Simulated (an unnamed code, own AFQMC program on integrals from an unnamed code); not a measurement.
# MnSi+ (singlet): AFQMC on the coupled-cluster ladder, def2-SVP

How near does AFQMC come to the top of the ladder for MnSi+ (singlet)?

Program: unnamed code, Gaussian basis, and an in-house AFQMC program on its integrals; all values are calculated. Level of theory: def2-SVP, frozen cores. These are calculated values, not measurements.

Plan: PBE (unrestricted); r2SCAN (unrestricted); PBE0 (unrestricted); B3LYP (unrestricted); wB97M-V (unrestricted); B2PLYP (unrestricted); CCSD(T) on RHF; CCSDT(Q) on RHF; CCSD(T) on RHF; MP2 on RHF; Phaseless AFQMC, CISD trial on RHF; Phaseless AFQMC, single-determinant trial on RHF; UHF; CCSD(T) on UHF; Phaseless AFQMC, CISD trial on UHF; Phaseless AFQMC, single-determinant trial on UHF; Free-projection AFQMC, CISD trial on UHF; Phaseless AFQMC, single-determinant trial on UHF.

8 further runs of the same task are left out: 1 for a known fault of the program, 7 that didn't finish.

### Step 1. The system

The geometry is a PBE0/def2-TZVP stationary point (not a proven minimum).

2 atoms, charge 1, spin multiplicity 1.

Atoms are counted from 1 here; the program's logs count them from 0.

Bond lengths: Mn1–Si2 2.048 Å.

As a file:

```xyz
2

Mn    0.00000    0.00000    0.00000
Si    0.00000    0.00000    2.04760
```

### Step 2. PBE (unrestricted)

The input, in.yaml:

```yaml
crystal:
  periodic: [false, false, false]
  atoms:
    - {symbol: Mn, position_ang: [0.000000, 0.000000, 0.000000]}
    - {symbol: Si, position_ang: [0.000000, 0.000000, 2.047600]}
basis:
  gaussian: {orbitals: def2-SVP}
total_charge: 1
magnetization: {spin_polarized: true, initial_magnetization: 0}
hamiltonian: {xc: {name: PBE}}
output: {orbitals: {seedname: orbitals}}
```

Launch:

```console
> dft run in.yaml --threads 1 --pin off --events-out ev --progress --plain --max-ram 1843MiB
```

The log of the run:

```text
Functional definition: PBE
  name "PBE"
  cite "Perdew, Burke & Ernzerhof, Phys. Rev. Lett. 77, 3865 (1996) doi:10.1103/PhysRevLett.77.3865"
  parent pbe
  parameter kappa = 0.804
  parameter beta = 0.06672455060314922
  exchange = pbe_x(kappa = kappa, mu = beta*pi^2/3)
  correlation = pbe_c(beta = beta)
623 factors; their error is unknown
mean field evaluation 1: about -38992.9011 eV, gradient 2.0e2 eV
mean field evaluation 2: about -37116.6928 eV, gradient 4.2e2 eV
mean field evaluation 4: about -38889.0425 eV, gradient 2.1e2 eV
mean field evaluation 8: about -39006.0306 eV, gradient 1.3e2 eV
mean field evaluation 16: about -39168.6879 eV, gradient 7.0e-2 eV
mean field evaluation 32: about -39169.6672 eV, gradient 3.4e-2 eV
mean field evaluation 64: about -39167.1160 eV, gradient 2.6e0 eV
mean field evaluation 96: about -39165.4883 eV, gradient 2.6e1 eV
mean field evaluation 128: about -39168.6929 eV, gradient 9.2e0 eV
mean field evaluation 160: about -39169.6980 eV, gradient 3.6e-1 eV
mean field evaluation 192: about -39169.6673 eV, gradient 1.4e-5 eV
mean field evaluation 224: about -39169.6671 eV, gradient 9.0e-2 eV
mean field evaluation 256: about -39169.3571 eV, gradient 4.2e0 eV
mean field evaluation 288: about -39169.4471 eV, gradient 3.4e0 eV
mean field evaluation 320: about -39167.3574 eV, gradient 1.5e1 eV
mean field evaluation 352: about -39168.0659 eV, gradient 8.4e-1 eV
mean field -39169.66729855 eV, -1439.4587230678 hartree, gradient 3.2e-6 eV, S^2 1.576648; 23 other end points of the search recorded, 0 dependent functions left out
reference -39169.66734451 eV, -1439.4587247567 hartree; 19, 19 occupied and 30, 30 virtual orbitals, 623 factors
Total energy: -39169.66734451 eV, -1439.4587247567 hartree
```

It took 35 s on 1 thread of Arm Neoverse V1, shared host.

From the report: ⟨S²⟩ of the determinant 1.577 (pure singlet: 0.00). The determinant is far from a pure spin state, so its energy mixes those of several spin states (harmless only where they are near-degenerate, as at dissociation).

### Step 3. r2SCAN (unrestricted)

Edit in.yaml of step 2 so:

```diff
@@ -9,3 +9,2 @@
 magnetization: {spin_polarized: true, initial_magnetization: 0}
-hamiltonian: {xc: {name: PBE}}
-output: {orbitals: {seedname: orbitals}}
+hamiltonian: {xc: {name: r2SCAN}}
```

The command is unchanged.

The log of the run (excerpt; [...] marks lines left out):

```text
Functional definition: r2SCAN
  name "r2SCAN"
  cite "Furness, Kaplan, Ning, Perdew & Sun, J. Phys. Chem. Lett. 11, 8208 (2020) doi:10.1021/acs.jpclett.0c02405"
  cite "Furness, Kaplan, Ning, Perdew & Sun, J. Phys. Chem. Lett. 11, 9248 (2020) doi:10.1021/acs.jpclett.0c03077"
  parent r2scan
[...]
623 factors; their error is unknown
[...]
mean field -39178.44800997 eV, -1439.7814082606 hartree, gradient 4.0e-6 eV, S^2 2.109661; 17 other end points of the search recorded, 0 dependent functions left out
reference -39178.44803055 eV, -1439.7814090168 hartree; 19, 19 occupied and 30, 30 virtual orbitals, 623 factors
Total energy: -39178.44803055 eV, -1439.7814090168 hartree
```

It took 91 s on 1 thread of Arm Neoverse V1, shared host.

From the report: ⟨S²⟩ of the determinant 2.110 (pure singlet: 0.00). The determinant is far from a pure spin state, so its energy mixes those of several spin states (harmless only where they are near-degenerate, as at dissociation).

### Step 4. PBE0 (unrestricted)

Edit in.yaml of step 3 so:

```diff
@@ -9,2 +9,3 @@
 magnetization: {spin_polarized: true, initial_magnetization: 0}
-hamiltonian: {xc: {name: r2SCAN}}
+hamiltonian: {xc: {name: PBE0}}
+output: {orbitals: {seedname: orbitals}}
```

Same command.

The log of the run (excerpt; [...] marks lines left out):

```text
Functional definition: PBE0
  name "PBE0"
  cite "Adamo & Barone, J. Chem. Phys. 110, 6158 (1999) doi:10.1063/1.478522"
  cite "Perdew, Burke & Ernzerhof, Phys. Rev. Lett. 77, 3865 (1996) doi:10.1103/PhysRevLett.77.3865"
  parent pbe
[...]
519 factors; integrals over basis functions are off by at most 6.0e-4 eV
[...]
mean field -39170.17838836 eV, -1439.4775052716 hartree, gradient 7.7e-6 eV, S^2 2.628444; 14 other end points of the search recorded, 0 dependent functions left out
reference -39170.17841696 eV, -1439.4775063227 hartree; 19, 19 occupied and 30, 30 virtual orbitals, 519 factors
Total energy: -39170.17841696 eV, -1439.4775063227 hartree
```

Wall time 26 s (1 thread of Arm Neoverse V1, shared host).

From the report: ⟨S²⟩ of the determinant 2.628 (pure singlet: 0.00). The determinant is far from a pure spin state, so its energy mixes those of several spin states (harmless only where they are near-degenerate, as at dissociation).

### Step 5. B3LYP (unrestricted)

Edit in.yaml of step 4 so:

```diff
@@ -9,3 +9,2 @@
 magnetization: {spin_polarized: true, initial_magnetization: 0}
-hamiltonian: {xc: {name: PBE0}}
-output: {orbitals: {seedname: orbitals}}
+hamiltonian: {xc: {name: B3LYP}}
```

Launched as before.

The log of the run (excerpt; [...] marks lines left out):

```text
Functional definition: B3LYP
  name "B3LYP"
  cite "Stephens, Devlin, Chabalowski & Frisch, J. Phys. Chem. 98, 11623 (1994) doi:10.1021/j100096a001"
  cite "Becke, Phys. Rev. A 38, 3098 (1988) doi:10.1103/PhysRevA.38.3098"
  cite "Lee, Yang & Parr, Phys. Rev. B 37, 785 (1988) doi:10.1103/PhysRevB.37.785"
  cite "Vosko, Wilk & Nusair, Can. J. Phys. 58, 1200 (1980) doi:10.1139/p80-159"
[...]
519 factors; integrals over basis functions are off by at most 6.0e-4 eV
[...]
mean field -39180.69897762 eV, -1439.8641297958 hartree, gradient 5.3e-6 eV, S^2 2.362177; 12 other end points of the search recorded, 0 dependent functions left out
reference -39180.69917217 eV, -1439.8641369455 hartree; 19, 19 occupied and 30, 30 virtual orbitals, 519 factors
Total energy: -39180.69917217 eV, -1439.8641369455 hartree
```

Wall time 23 s (1 thread of Arm Neoverse V1, shared host).

From the report: ⟨S²⟩ of the determinant 2.362 (pure singlet: 0.00). The determinant is far from a pure spin state, so its energy mixes those of several spin states (harmless only where they are near-degenerate, as at dissociation).

### Step 6. wB97M-V (unrestricted)

Edit in.yaml of step 5 so:

```diff
@@ -9,2 +9,3 @@
 magnetization: {spin_polarized: true, initial_magnetization: 0}
-hamiltonian: {xc: {name: B3LYP}}
+hamiltonian: {xc: {name: wB97M-V}}
+output: {orbitals: {seedname: orbitals}}
```

Same command.

The log of the run (excerpt; [...] marks lines left out):

```text
Functional definition: wB97M-V
  name "wB97M-V"
  cite "Mardirossian & Head-Gordon, J. Chem. Phys. 144, 214110 (2016) doi:10.1063/1.4952647"
  cite "Becke, J. Chem. Phys. 107, 8554 (1997) doi:10.1063/1.475007"
  cite "Vydrov & Van Voorhis, J. Chem. Phys. 133, 244103 (2010) doi:10.1063/1.3521275"
  # Of w^i u^j: cxij and so on, Table III.
[...]
  gx(w, u) = 1 - cx + cx01*u + cx10*w
  gss(w, u) = css00 + css04*u^4 + css10*w + css20*w^2 + css43*w^4*u^3
  gos(w, u) = cos00 + cos10*w + (cos20 + cos21*u)*w^2 + (cos60 + cos61*u)*w^6
[...]
      + integral(e_c_pw_mod_opposite_spin*gos(b97_w_opposite, b97_u_opposite)) + vv10(b, c)
519 factors; integrals over basis functions are off by at most 6.0e-4 eV
120 factors; integrals over basis functions are off by at most 8.5e-5 eV
[...]
mean field -39176.77922287 eV, -1439.7200814659 hartree, gradient 6.7e-6 eV, S^2 2.565330; 23 other end points of the search recorded, 0 dependent functions left out
reference -39176.77926491 eV, -1439.7200830107 hartree; 19, 19 occupied and 30, 30 virtual orbitals, 519 factors
Total energy: -39176.77926491 eV, -1439.7200830107 hartree
```

Wall time 4 min (1 thread of Arm Neoverse V1, shared host); peak memory 0.26 GiB.

From the report: ⟨S²⟩ of the determinant 2.565 (pure singlet: 0.00). The determinant is far from a pure spin state, so its energy mixes those of several spin states (harmless only where they are near-degenerate, as at dissociation).

### Step 7. B2PLYP (unrestricted)

Edit in.yaml of step 6 so:

```diff
@@ -9,3 +9,3 @@
 magnetization: {spin_polarized: true, initial_magnetization: 0}
-hamiltonian: {xc: {name: wB97M-V}}
-output: {orbitals: {seedname: orbitals}}
+hamiltonian: {xc: {name: B2PLYP}}
+correlation: {electrons: outside_noble_gas}
```

Same command.

The log of the run (excerpt; [...] marks lines left out):

```text
Functional definition: B2PLYP
  name "B2PLYP"
  cite "Grimme, J. Chem. Phys. 124, 034108 (2006) doi:10.1063/1.2148954"
  cite "Becke, Phys. Rev. A 38, 3098 (1988) doi:10.1103/PhysRevA.38.3098"
  cite "Lee, Yang & Parr, Phys. Rev. B 37, 785 (1988) doi:10.1103/PhysRevB.37.785"
[...]
519 factors; integrals over basis functions are off by at most 6.0e-4 eV
[...]
mean field -39166.06207187 eV, -1439.3262334309 hartree, gradient 2.5e-6 eV, S^2 3.177244; 27 other end points of the search recorded, 0 dependent functions left out
14 core orbitals not correlated: weight in the atoms' cores, before any rotation towards them, 0.999 or more for the frozen orbitals, at most 0.000 for the correlated occupied ones
reference -39166.06218884 eV, -1439.3262377296 hartree; 5, 5 occupied and 30, 30 virtual orbitals, 519 factors
second order -6.88318716 eV of doubles, -0.00000000 eV of singles
Total energy: -39167.92064938 eV, -1439.3945348945 hartree
```

Wall time 86 s (1 thread of Arm Neoverse V1, shared host).

From the report: ⟨S²⟩ of the determinant 3.177 (pure singlet: 0.00). The determinant is far from a pure spin state, so its energy mixes those of several spin states (harmless only where they are near-degenerate, as at dissociation).

### Step 8. CCSD(T) on RHF

The input, in.yaml:

```yaml
crystal:
  periodic: [false, false, false]
  atoms:
    - {symbol: Mn, position_ang: [0.000000, 0.000000, 0.000000]}
    - {symbol: Si, position_ang: [0.000000, 0.000000, 2.047600]}
basis:
  gaussian: {orbitals: def2-SVP}
total_charge: 1
magnetization: {spin_polarized: false}
correlation: {method: ccsd_t, electrons: outside_noble_gas, hamiltonian_folder: ham}
```

Launched as before.

The log of the run (excerpt; [...] marks lines left out):

```text
Functional definition: HF
  name "HF"
  cite "Fock, Z. Phys. 61, 126 (1930) doi:10.1007/BF01340294"
  parent pbe
[...]
519 factors; integrals over basis functions are off by at most 6.0e-4 eV
[...]
mean field -39127.77669455 eV, -1437.9192717653 hartree, gradient 2.5e-6 eV, S^2 0.000000; 22 other end points of the search recorded, 0 dependent functions left out; unrestricted orbitals would lower it
[...]
determinant -39127.77669455 eV, -1437.9192717653 hartree, with singles and doubles -39134.99800311 eV, -1438.1846499600 hartree
determinant -39126.97510416 eV, -1437.8898138616 hartree, with singles and doubles -39133.63518382 eV, -1438.1345672747 hartree
determinant -39126.76522396 eV, -1437.8821009063 hartree, with singles and doubles -39134.99492268 eV, -1438.1845367560 hartree
determinant -39126.31452554 eV, -1437.8655380449 hartree, with singles and doubles -39133.23406830 eV, -1438.1198265514 hartree
[...]
determinant -39124.95171427 eV, -1437.8154556545 hartree, with singles and doubles -39135.60000273 eV, -1438.2067730380 hartree
determinant -39124.95171427 eV, -1437.8154556545 hartree, with singles and doubles -39135.71761824 eV, -1438.2110953283 hartree
unrestricted determinant -39132.16709112 eV, -1438.0806158630 hartree, S^2 3.7823
14 core orbitals not correlated: weight in the atoms' cores, before any rotation towards them, 0.999 or more for the frozen orbitals, at most 0.000 for the correlated occupied ones
reference -39124.95171427 eV, -1437.8154556545 hartree; 5, 5 occupied and 30, 30 virtual orbitals, 519 factors
second order -14.80953928 eV of doubles, -0.00000000 eV of singles
cycle   1  -6.91395339 eV  change     7.1e0 eV  update   5.1e-1
[...]
cycle  25  -10.76591877 eV  change    1.3e-6 eV  update   2.2e-6
perturbative correction -1.05434806 eV, -0.0387465764 hartree
WARN: the results are in doubt because among natural orbitals full CI differs from the method by -0.474 eV
Total energy: -39136.77198109 eV, -1438.2498424483 hartree
In doubt: among natural orbitals full CI differs from the method by -0.474 eV
```

Run time: 20 s. Hardware: 1 thread of Arm Neoverse V1, shared host.

From the report: correlation -11.8203 eV; T1 0.069; largest double amplitude 0.16. Mind the lines of doubt at the end of the log.

This run also writes the integrals to the folder ham.

### Step 9. CCSDT(Q) on RHF

Edit in.yaml of step 8 so:

```diff
@@ -9,2 +9,2 @@
 magnetization: {spin_polarized: false}
-correlation: {method: ccsd_t, electrons: outside_noble_gas, hamiltonian_folder: ham}
+correlation: {method: ccsdt_q, electrons: outside_noble_gas}
```

Same command.

The log of the run (excerpt; [...] marks lines left out):

```text
Functional definition: HF
  name "HF"
  cite "Fock, Z. Phys. 61, 126 (1930) doi:10.1007/BF01340294"
  parent pbe
[...]
865 factors; integrals over basis functions are off by at most 2.3e-7 eV
[...]
mean field -39127.77674466 eV, -1437.9192736066 hartree, gradient 1.0e-6 eV, S^2 0.000000; 22 other end points of the search recorded, 0 dependent functions left out; unrestricted orbitals would lower it
[...]
determinant -39127.77674466 eV, -1437.9192736066 hartree, with singles and doubles -39134.99809968 eV, -1438.1846535088 hartree
determinant -39126.97513740 eV, -1437.8898150832 hartree, with singles and doubles -39133.63524861 eV, -1438.1345696557 hartree
determinant -39126.76529050 eV, -1437.8821033518 hartree, with singles and doubles -39134.99504696 eV, -1438.1845413234 hartree
determinant -39126.31456185 eV, -1437.8655393795 hartree, with singles and doubles -39133.23412870 eV, -1438.1198287709 hartree
[...]
determinant -39126.24898148 eV, -1437.8631293453 hartree, with singles and doubles -39136.35799489 eV, -1438.2346287361 hartree
determinant -39124.95179950 eV, -1437.8154587868 hartree, with singles and doubles -39135.71768658 eV, -1438.2110978397 hartree
unrestricted determinant -39132.16713372 eV, -1438.0806174288 hartree, S^2 3.7823
14 core orbitals not correlated: weight in the atoms' cores, before any rotation towards them, 0.999 or more for the frozen orbitals, at most 0.000 for the correlated occupied ones
reference -39124.95179950 eV, -1437.8154587868 hartree; 5, 5 occupied and 30, 30 virtual orbitals, 865 factors
second order -14.80952221 eV of doubles, -0.00000000 eV of singles
cycle   1  -7.06634153 eV  change     6.9e0 eV  update   5.2e-1
[...]
cycle  12  -11.87321541 eV  change   -3.8e-7 eV  update   1.2e-7
perturbative correction -0.62986261 eV, -0.0231470241 hartree
WARN: these amplitudes may be one of several solutions (largest doubles amplitude 0.50, level shift 1.00 eV)
Total energy: -39137.45487752 eV, -1438.2749384291 hartree
```

It took 32 s on 1 thread of Arm Neoverse V1, shared host.

From the report: correlation -12.5031 eV; T1 0.066; largest double amplitude 0.50. The report flags that the cluster equations may have other roots.

### Step 10. CCSD(T) on RHF

The input, in.yaml:

```yaml
crystal:
  periodic: [false, false, false]
  atoms:
    - {symbol: Mn, position_ang: [0.000000, 0.000000, 0.000000]}
    - {symbol: Si, position_ang: [0.000000, 0.000000, 2.047600]}
basis:
  gaussian: {orbitals: def2-TZVPP}
total_charge: 1
magnetization: {spin_polarized: false}
correlation: {method: ccsd_t, electrons: outside_noble_gas}
```

The command is unchanged.

The log of the run (excerpt; [...] marks lines left out):

```text
Functional definition: HF
  name "HF"
  cite "Fock, Z. Phys. 61, 126 (1930) doi:10.1007/BF01340294"
  parent pbe
[...]
706 factors; integrals over basis functions are off by at most 1.1e-3 eV
[...]
mean field -39134.85355456 eV, -1438.1793415735 hartree, gradient 6.0e-6 eV, S^2 0.000000; 20 other end points of the search recorded, 0 dependent functions left out; unrestricted orbitals would lower it
[...]
determinant -39134.85355456 eV, -1438.1793415735 hartree, with singles and doubles -39144.31976504 eV, -1438.5272183922 hartree
determinant -39133.99459077 eV, -1438.1477752366 hartree, with singles and doubles -39142.71740340 eV, -1438.4683326880 hartree
determinant -39133.81351195 eV, -1438.1411207128 hartree, with singles and doubles -39144.17931058 eV, -1438.5220567862 hartree
determinant -39133.32632334 eV, -1438.1232168616 hartree, with singles and doubles -39142.27003336 eV, -1438.4518921426 hartree
[...]
determinant -39132.23935258 eV, -1438.0832714226 hartree, with singles and doubles -39144.43291022 eV, -1438.5313764011 hartree
determinant -39132.23935258 eV, -1438.0832714226 hartree, with singles and doubles -39144.57491763 eV, -1438.5365950770 hartree
[...]
unrestricted determinant -39139.08040039 eV, -1438.3346752927 hartree, S^2 3.7671
14 core orbitals not correlated: weight in the atoms' cores, before any rotation towards them, 0.999 or more for the frozen orbitals, at most 0.000 for the correlated occupied ones
reference -39132.23935258 eV, -1438.0832714226 hartree; 5, 5 occupied and 87, 87 virtual orbitals, 706 factors
second order -16.50286845 eV of doubles, -0.00000000 eV of singles
cycle   1  -12.33552431 eV  change    4.1e-5 eV  update   4.3e-6
[...]
cycle   3  -12.33554853 eV  change   -4.6e-7 eV  update   2.4e-6
perturbative correction -1.33646112 eV, -0.0491140401 hartree
WARN: the results are in doubt because among natural orbitals full CI differs from the method by -0.445 eV
Total energy: -39145.91136222 eV, -1438.5857085100 hartree
In doubt: among natural orbitals full CI differs from the method by -0.445 eV
```

Run time: 2 min. Hardware: 1 thread of Arm Neoverse V1, shared host; peak memory 0.34 GiB.

From the report: correlation -13.6720 eV; T1 0.081; largest double amplitude 0.13. Mind the lines of doubt at the end of the log.

### Step 11. MP2 on RHF

The input, in.yaml:

```yaml
crystal:
  periodic: [false, false, false]
  atoms:
    - {symbol: Mn, position_ang: [0.000000, 0.000000, 0.000000]}
    - {symbol: Si, position_ang: [0.000000, 0.000000, 2.047600]}
basis:
  gaussian: {orbitals: "def2-QZVPP.json"}
total_charge: 1
magnetization: {spin_polarized: false}
correlation: {method: mp2, electrons: outside_noble_gas}
```

The command is unchanged.

The log of the run (excerpt; [...] marks lines left out):

```text
Functional definition: HF
  name "HF"
  cite "Fock, Z. Phys. 61, 126 (1930) doi:10.1007/BF01340294"
  parent pbe
[...]
1103 factors; integrals over basis functions are off by at most 1.0e-3 eV
[...]
mean field -39135.68208303 eV, -1438.2097894333 hartree, gradient 1.9e-6 eV, S^2 0.000000; 9 other end points of the search recorded, 0 dependent functions left out; unrestricted orbitals would lower it
[...]
unrestricted determinant -39139.00012978 eV, -1438.3317254021 hartree, S^2 3.5554
14 core orbitals not correlated: weight in the atoms' cores, before any rotation towards them, 0.999 or more for the frozen orbitals, at most 0.000 for the correlated occupied ones
reference -39135.68208303 eV, -1438.2097894333 hartree; 5, 5 occupied and 151, 151 virtual orbitals, 1103 factors
second order -8.97220518 eV of doubles, -0.00000000 eV of singles
Total energy: -39144.65428821 eV, -1438.5395118920 hartree
```

Run time: 36 s. Hardware: 1 thread of Arm Neoverse V1, shared host; peak memory 0.38 GiB.

(Part 1 of 2 ends here.)
